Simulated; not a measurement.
**GaGeC (doublet): geometry optimisation**

Aim: relax a generated start of GaGeC (doublet) and see which bonds hold.

Program: an electronic-structure code, Gaussian basis. Level of theory: UKS PBE0/def2-TZVP. These are calculated values, not measurements.

## 1. Starting geometry

3 atoms, charge 0, spin multiplicity 2.

Atoms are counted from 1 here; the program's logs count them from 0.

Bond lengths: C1–Ga2 1.975 Å, C1–Ge3 1.764 Å. Angles: Ga2–C1–Ge3 180.0°.

The start was built by rule and, where that kept it together, relaxed with GFN2-xTB. Sticks and bond lists go by distance. No spin-orbit coupling is included. 

## 2. The run

File in.yaml:

```yaml
crystal:
  periodic: [false, false, false]
  atoms:
    - {symbol: C, position_ang: [0.000000, 0.000000, -0.070399]}
    - {symbol: Ga, position_ang: [0.000000, 0.000000, 1.905053]}
    - {symbol: Ge, position_ang: [0.000000, 0.000000, -1.834654]}
basis:
  gaussian: {orbitals: def2-TZVP}
magnetization: {spin_polarized: true, initial_magnetization: 1}
hamiltonian: {xc: pbe0}
relax: {f_tol: 0.004, max_steps: 80}
```

The run is started by

```console
dft run in.yaml --threads 1 --pin off --events-out ev --progress --plain --max-ram 2176MiB
```

Output:

```text
Functional definition: PBE0
  name "PBE0"
  cite "Adamo & Barone, J. Chem. Phys. 110, 6158 (1999) doi:10.1063/1.478522"
  cite "Perdew, Burke & Ernzerhof, Phys. Rev. Lett. 77, 3865 (1996) doi:10.1103/PhysRevLett.77.3865"
  parent pbe
  parameter a = 0.25
  parameter kappa = 0.804
  parameter beta = 0.06672455060314922
  exchange = (1 - a)*pbe_x(kappa = kappa, mu = beta*pi^2/3) + a*exact_x
  correlation = pbe_c(beta = beta)
888 factors; integrals over basis functions are off by at most 3.5e-4 eV
mean field evaluation 1: about -109898.7362 eV, gradient 5.6e1 eV
mean field evaluation 2: about -109830.7415 eV, gradient 8.8e1 eV
mean field evaluation 4: about -109913.4629 eV, gradient 1.5e1 eV
mean field evaluation 8: about -109914.6187 eV, gradient 3.5e-1 eV
mean field evaluation 16: about -109914.6425 eV, gradient 6.2e-3 eV
mean field evaluation 32: about -109914.6428 eV, gradient 1.6e-1 eV
mean field evaluation 64: about -109914.5208 eV, gradient 2.5e0 eV
mean field -109914.64544214 eV, -4039.2887171763 hartree, gradient 2.8e-7 eV, S^2 0.768334; 6 other end points of the search recorded, 0 dependent functions left out
the calculation of the forces begins
reference -109914.64546361 eV, -4039.2887179650 hartree; 35, 34 occupied and 92, 93 virtual orbitals, 888 factors
WARN: the results are in doubt because the forces break the atoms' symmetry
relax step   1: F+E_penalty+E_count = -109914.64544214 eV  Δ(F+E_penalty+E_count) = +0.000e0 eV  max|allowed force component| = 1.261e0 eV/Å  Δτ_max = 0.0000 Å  (278 SCF iters, accepted)
these checks for a lower state are left out or cut short: starts, cluster_reference, orbital_swaps, neighbouring_geometries, increment
888 factors; integrals over basis functions are off by at most 3.3e-4 eV
mean field -109914.73164464 eV, -4039.2918850595 hartree, gradient 3.1e-6 eV, S^2 0.761016; 0 other end points of the search recorded, 0 dependent functions left out
the calculation of the forces begins
reference -109914.73166608 eV, -4039.2918858475 hartree; 35, 34 occupied and 92, 93 virtual orbitals, 888 factors
relax step   2: F+E_penalty+E_count = -109914.73164464 eV  Δ(F+E_penalty+E_count) = -8.620e-2 eV  max|allowed force component| = 1.182e0 eV/Å  Δτ_max = 0.0408 Å  (91 SCF iters, accepted)
these checks for a lower state are left out or cut short: starts, cluster_reference, orbital_swaps, neighbouring_geometries, increment
888 factors; integrals over basis functions are off by at most 9.4e-4 eV
mean field evaluation 96: about -109914.3073 eV, gradient 4.7e-4 eV
mean field -109914.30728912 eV, -4039.2762902819 hartree, gradient 2.2e-5 eV, S^2 0.758536; 0 other end points of the search recorded, 0 dependent functions left out
the calculation of the forces begins
reference -109914.30731029 eV, -4039.2762910599 hartree; 35, 34 occupied and 92, 93 virtual orbitals, 888 factors
relax step   3: F+E_penalty+E_count = -109914.30728912 eV  Δ(F+E_penalty+E_count) = +4.244e-1 eV  max|allowed force component| = 5.522e0 eV/Å  Δτ_max = 0.1987 Å  (48 SCF iters, rejected (line search))
these checks for a lower state are left out or cut short: starts, cluster_reference, orbital_swaps, neighbouring_geometries, increment
888 factors; integrals over basis functions are off by at most 3.6e-4 eV
mean field -109914.78691226 eV, -4039.2939161071 hartree, gradient 1.5e-5 eV, S^2 0.760376; 0 other end points of the search recorded, 0 dependent functions left out
the calculation of the forces begins
reference -109914.78693358 eV, -4039.2939168907 hartree; 35, 34 occupied and 92, 93 virtual orbitals, 888 factors
relax step   4: F+E_penalty+E_count = -109914.78691226 eV  Δ(F+E_penalty+E_count) = -5.527e-2 eV  max|allowed force component| = 2.172e-1 eV/Å  Δτ_max = 0.0509 Å  (70 SCF iters, accepted)
these checks for a lower state are left out or cut short: starts, cluster_reference, orbital_swaps, neighbouring_geometries, increment
888 factors; integrals over basis functions are off by at most 3.9e-4 eV
mean field -109914.78834587 eV, -4039.2939687912 hartree, gradient 4.9e-6 eV, S^2 0.760265; 0 other end points of the search recorded, 0 dependent functions left out
the calculation of the forces begins
reference -109914.78836717 eV, -4039.2939695740 hartree; 35, 34 occupied and 92, 93 virtual orbitals, 888 factors
relax step   5: F+E_penalty+E_count = -109914.78834587 eV  Δ(F+E_penalty+E_count) = -1.434e-3 eV  max|allowed force component| = 2.920e-2 eV/Å  Δτ_max = 0.0101 Å  (55 SCF iters, accepted)
these checks for a lower state are left out or cut short: starts, cluster_reference, orbital_swaps, neighbouring_geometries, increment
888 factors; integrals over basis functions are off by at most 3.9e-4 eV
mean field -109914.78836949 eV, -4039.2939696594 hartree, gradient 1.9e-5 eV, S^2 0.760271; 0 other end points of the search recorded, 0 dependent functions left out
the calculation of the forces begins
reference -109914.78839080 eV, -4039.2939704423 hartree; 35, 34 occupied and 92, 93 virtual orbitals, 888 factors
relax step   6: F+E_penalty+E_count = -109914.78836949 eV  Δ(F+E_penalty+E_count) = -2.363e-5 eV  max|allowed force component| = 1.480e-3 eV/Å  Δτ_max = 0.0011 Å  (42 SCF iters, accepted)
888 factors; integrals over basis functions are off by at most 3.9e-4 eV
mean field evaluation 128: about -109914.7694 eV, gradient 1.4e-1 eV
mean field evaluation 160: about -109914.3690 eV, gradient 4.7e0 eV
mean field -109914.78836949 eV, -4039.2939696594 hartree, gradient 1.9e-5 eV, S^2 0.760271; 5 other end points of the search recorded, 0 dependent functions left out
the calculation of the forces begins
reference -109914.78839080 eV, -4039.2939704423 hartree; 35, 34 occupied and 92, 93 virtual orbitals, 888 factors
Total energy: -109914.78839080 eV, -4039.2939704423 hartree
Atom 0 at     0.000088     0.000257    -0.032867 Å, force     0.000032     0.000094     0.001480 eV/Å
Atom 1 at    -0.000099    -0.000288     1.804530 Å, force    -0.000016    -0.000046    -0.000497 eV/Å
Atom 2 at     0.000011     0.000031    -1.771663 Å, force    -0.000017    -0.000049    -0.000983 eV/Å
Dipole moment:    -0.000073    -0.000213     0.330879 e Å
```

It took 83 s on 1 thread of Intel Xeon Platinum 8488C, shared host; peak memory 0.45 GiB.

Energy and force along the way: (the energy doesn't fall at every step)

```tsv
step	energy from step 1 (eV)	largest force component (eV/Å)
1	0.0000	1.2615
2	-0.0862	1.1824
3	0.3382	5.5221
4	-0.1415	0.2172
5	-0.1429	0.0292
6	-0.1429	0.0015
```

Bonds that changed most:

```tsv
bond	before (Å)	after (Å)	change (Å)
C1–Ga2	1.975	1.837	-0.138
C1–Ge3	1.764	1.739	-0.025
```

Mulliken charges at the end point, from the report:

```tsv
atom	value (e)
C1	-0.28
Ga2	0.21
Ge3	0.07
```

At the end: Bond lengths: C1–Ga2 1.837 Å, C1–Ge3 1.739 Å. Angles: Ga2–C1–Ge3 180.0°.

## 3. What came out

| quantity | value |
| --- | --- |
| steps | 6 |
| energy gained | 0.143 eV |
| shift from the start (rms) | 0.072 Å |
| total energy | -109914.7884 eV |
| dipole moment | 1.59 D |
| ⟨S²⟩ | 0.760 |

In words: The bonds of the start are those of the end. C1–Ga2 went from 1.975 to 1.837 Å. No vibrations were run, so this is a stationary point, not a proven minimum, and this spin need not be the ground state's.
